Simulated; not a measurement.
A run of the program:

Contents of input.yaml:

```yaml
crystal:
  lattice:
    - [4.00389929, 0.0, 0.0]
    - [0.0, 4.00389929, 0.0]
    - [0.0, 0.0, 4.00389929]
  atoms:
    - { symbol: Sn, position: [0.508806, 0.507465, 0.494773] }
    - { symbol: Mn, position: [0.000603, -0.00492, 0.497924], spin: 4.0 }
    - { symbol: Mn, position: [0.000853, 0.492921, -0.00014], spin: 4.0 }
    - { symbol: Mn, position: [0.4974, -0.005859, 0.000481], spin: 4.0 }
    - { symbol: H, position: [0.006247, -0.009537, -0.009089] }
hamiltonian:
  xc: pbe
  pseudopotentials: { kind: paw }
magnetization:
  spin_polarized: true
kpoints:
  mp_grid: { grid: [7, 7, 7] }
scf:
  occupations: { method: fermi_dirac, width: 0.05 }
output:
  forces: true
  stress: true
  eigenvalues: true
  write_density: true
  write_potential: true
  elf: true
  volumetric_format: npy
```

Potentials or basis: built-in PAW.

The run is started by

```console
$ dft run input.yaml --threads 2 --pin off --max-ram 5120MiB --backend cpu --events-out ev --progress --plain --runs-dir out
```

Hardware: 2 threads of INTEL(R) XEON(R) PLATINUM 8581C CPU @ 2.30GHz (Emerald Rapids), with other jobs on the host.

How long does it take, and how much memory?

Wall time 100 s on 2 threads of INTEL(R) XEON(R) PLATINUM 8581C CPU @ 2.30GHz (Emerald Rapids), on a shared host, peak memory 2.7 GiB. Counts: scf iterations 17, plane waves 1237, k points 172, bands 44.
